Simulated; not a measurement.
# Se(SiH3)2 (Si2H6Se): reading failed and doubtful runs

Aim: try 2 inputs for Se(SiH3)2 (Si2H6Se) as typed, read how each ends, and find what has to change.

Method: the settings change from run to run; program: unnamed code, Gaussian basis.

**1. The molecule**

The structure was relaxed beforehand with PBE0-D4/def2-SVP.

9 atoms, charge 0, spin multiplicity 1.

Atoms are counted from 1 here; the program's logs count them from 0.

Bond lengths: Se1–Si2 2.287 Å, Se1–Si6 2.286 Å, Si2–H3 1.493 Å, Si2–H4 1.490 Å, Si2–H5 1.493 Å, Si6–H7 1.490 Å, Si6–H8 1.494 Å, Si6–H9 1.494 Å. Angles: Si2–Se1–Si6 95.4°, Se1–Si2–H3 110.9°, Se1–Si2–H4 106.1°, Se1–Si2–H5 111.0°, H3–Si2–H4 110.0°, H3–Si2–H5 108.7°, H4–Si2–H5 110.0°, Se1–Si6–H7 106.3°, Se1–Si6–H8 111.0°, Se1–Si6–H9 110.7°, H7–Si6–H8 110.1°, H7–Si6–H9 110.1°, H8–Si6–H9 108.7°.

Geometry (Å):

```xyz
9

Se    0.00326   -0.03097   -1.58014
Si    1.69052    0.00864   -0.03745
H     1.59170    1.22072    0.82949
H     2.96135    0.03927   -0.81524
H     1.65156   -1.20570    0.83091
Si   -1.69159   -0.00974   -0.04565
H    -2.96081   -0.07473   -0.82419
H    -1.65605    1.23867    0.77345
H    -1.58993   -1.18616    0.86881
```

**2. Attempt 1**

in.yaml reads:

```yaml
crystal:
  periodic: [false, false, false]
  atoms:
    - {symbol: Se, position_ang: [0.003260, -0.030971, -1.580139]}
    - {symbol: Si, position_ang: [1.690518, 0.008645, -0.037452]}
    - {symbol: H, position_ang: [1.591703, 1.220719, 0.829488]}
    - {symbol: H, position_ang: [2.961346, 0.039272, -0.815240]}
    - {symbol: H, position_ang: [1.651563, -1.205703, 0.830915]}
    - {symbol: Si, position_ang: [-1.691588, -0.009741, -0.045652]}
    - {symbol: H, position_ang: [-2.960806, -0.074733, -0.824187]}
    - {symbol: H, position_ang: [-1.656053, 1.238674, 0.773452]}
    - {symbol: H, position_ang: [-1.589933, -1.186162, 0.868814]}
basis:
  gaussian: {orbitals: def2-mTZVPP}
hamiltonian: {xc: {name: HF}, dispersion: d2}
scf: {omitted_lower_state_checks: [starts]}
output: {forces: true}
```

On the command line:

```console
> dft run in.yaml --threads 4 --pin off --events-out ev --progress --plain --max-ram 3916MiB
```

Standard output:

```text
Error: YAML parse error: error: line 15 column 43: hamiltonian.dispersion: `d2` is not `none`, `rvv10`, `d3bj`, `d3bjatm`, `d4` or a map `{method: …, s8: …, a1: …, a2_bohr: …}` (numbers without units, a2 in bohr) or `{method: …, functional: …}`
  --> <input>:15:43
   |
13 | basis:
14 |   gaussian: {orbitals: def2-mTZVPP}
15 | hamiltonian: {xc: {name: HF}, dispersion: d2}
   |                                           ^ hamiltonian.dispersion: `d2` is not `none`, `rvv10`, `d3bj`, `d3bjatm`, `d4` or a map `{method: …, s8: …, a1: …, a2_bohr: …}` (numbers without units, a2 in bohr) or `{method: …, functional: …}`
16 | scf: {omitted_lower_state_checks: [starts]}
17 | output: {forces: true}
   |
```

Run time: 0.05 s. Hardware: 4 threads of Arm Neoverse V1, shared host.

**Diagnosis.** The program refused the input. d2 isn't among the dispersion terms that the program offers. Cure: name d3bj, d3bjatm, d4 or rvv10, or leave the key out.

**3. Attempt 2**

in.yaml reads:

```yaml
crystal:
  periodic: [false, false, false]
  atoms:
    - {symbol: Se, position_ang: [0.002282, -0.021680, -0.948083]}
    - {symbol: Si, position_ang: [1.183362, 0.006052, -0.026216]}
    - {symbol: H, position_ang: [0.955022, 0.854503, 0.497693]}
    - {symbol: H, position_ang: [2.072942, 0.023563, -0.489144]}
    - {symbol: H, position_ang: [0.990938, -0.843992, 0.581640]}
    - {symbol: Si, position_ang: [-1.014953, -0.006819, -0.027391]}
    - {symbol: H, position_ang: [-1.776484, -0.044840, -0.576931]}
    - {symbol: H, position_ang: [-0.993632, 0.867072, 0.464071]}
    - {symbol: H, position_ang: [-1.112953, -0.711697, 0.608170]}
basis:
  gaussian: {orbitals: def2-SVPD}
hamiltonian: {xc: {name: wB97M-V}}
output: {forces: true}
```

Launched as before.

Standard output, cut to the lines that bear on the results:

```text
Functional definition: wB97M-V
  name "wB97M-V"
  cite "Mardirossian & Head-Gordon, J. Chem. Phys. 144, 214110 (2016) doi:10.1063/1.4952647"
  cite "Becke, J. Chem. Phys. 107, 8554 (1997) doi:10.1063/1.475007"
  cite "Vydrov & Van Voorhis, J. Chem. Phys. 133, 244103 (2010) doi:10.1063/1.3521275"
  # Of w^i u^j: cxij and so on, Table III.
[...]
  gx(w, u) = 1 - cx + cx01*u + cx10*w
  gss(w, u) = css00 + css04*u^4 + css10*w + css20*w^2 + css43*w^4*u^3
  gos(w, u) = cos00 + cos10*w + (cos20 + cos21*u)*w^2 + (cos60 + cos61*u)*w^6
[...]
      + integral(e_c_pw_mod_opposite_spin*gos(b97_w_opposite, b97_u_opposite)) + vv10(b, c)
1328 factors; integrals over basis functions are off by at most 2.3e-4 eV
521 factors; integrals over basis functions are off by at most 8.6e-6 eV
[...]
Total energy: -81114.31150820 eV, -2980.8959666712 hartree
Atom 0 at     0.002282    -0.021680    -0.948083 Å, force    24.778462    -3.253147  -104.620802 eV/Å
Atom 1 at     1.183362     0.006052    -0.026216 Å, force    32.997032    -3.591362    23.344631 eV/Å
Atom 2 at     0.955022     0.854503     0.497693 Å, force    -3.745289    21.616427    14.742501 eV/Å
Atom 3 at     2.072942     0.023563    -0.489144 Å, force    26.124188     0.476275   -11.919401 eV/Å
Atom 4 at     0.990938    -0.843992     0.581640 Å, force    -2.035617   -17.088500    13.410505 eV/Å
Atom 5 at    -1.014953    -0.006819    -0.027391 Å, force   -40.448286     4.813505    46.010359 eV/Å
Atom 6 at    -1.776484    -0.044840    -0.576931 Å, force   -33.347085    -1.251428   -20.573836 eV/Å
Atom 7 at    -0.993632     0.867072     0.464071 Å, force    -0.619805    24.898077    15.132432 eV/Å
Atom 8 at    -1.112953    -0.711697     0.608170 Å, force    -3.703601   -26.619846    24.473610 eV/Å
Dipole moment:     0.146204    -0.011738    -0.047642 e Å
```

It took 11 s on 4 threads of Arm Neoverse V1, shared host.

**Diagnosis.** The run converged, but a converged run isn't a right one. The geometry is squeezed well below its size. The shortest distance is 0.94 Å (Si6–H7), against 1.49 Å in the relaxed molecule. Its energy is no property of the relaxed molecule. Fix: use the relaxed coordinates.

**4. Summary**

```
attempt              level      ended                                                        cause    time
      1     HF/def2-mTZVPP    refused  d2 isn't among the dispersion terms that the program offers  0.05 s
      2  wB97M-V/def2-SVPD  converged                 the geometry is squeezed well below its size    11 s
```

**Reading.** 1 refused, 1 converged. A refusal costs next to no computing time. The dangerous case is the input that converges on a wrong geometry, charge, spin, basis or grid: often only a look at the input shows it.
